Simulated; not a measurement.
## MoPd: the effect of functional

MoPd:

```
Pd Mo
1.0
     1.40593    0.81171    4.70589
    -1.40593    0.81171    4.70589
     0.00000   -1.62343    4.70589
Pd Mo
1 1
Direct
  0.50000 0.50000 0.50000
  0.00000 0.00000 0.00000
```

The cell comes from a database or a generator and needn't be the stable form of this composition.

The cell isn't the ideal one: volume scaled by 1.04.

Alike in all runs:

| Property | Result |
| --- | --- |
| Program | unnamed code |
| Task | single point |
| Potentials or basis | built-in PAW |
| k mesh | 11 × 11 × 11 |
| Occupations | fermi-dirac, width 0.05 eV |
| Spin | no spin polarisation |

| functional | cutoff | pressure (GPa) |
| --- | --- | --- |
| LDA | 420 eV (not typed: the program's choice for these potentials) | -21.7 |
| PBEsol | 420 eV (not typed: the program's choice for these potentials) | ? |
| r2SCAN | 500 eV (not typed: the program's choice for these potentials) | -13.1 |

Task: What does the run with functional PBEsol give?

Result: Pressure -17.0 GPa.

Caveats: the PAW data sets come from PBE, with cores solved anew for the run's functional, which leaves a small shift of forces and pressure.

Runs at the PBE level aren't shown here.

Wall-clock times with 2 atoms in the input: PBEsol single point, 7.7 s; LDA single point, 10 s; r2SCAN single point, 16 s. They ran on 2 threads of Intel Xeon at 2.5 GHz (Skylake/Cascade Lake). The times give a sense of scale, and aren't a controlled comparison. The hosts were shared, so the times are rough. The program was a development build.
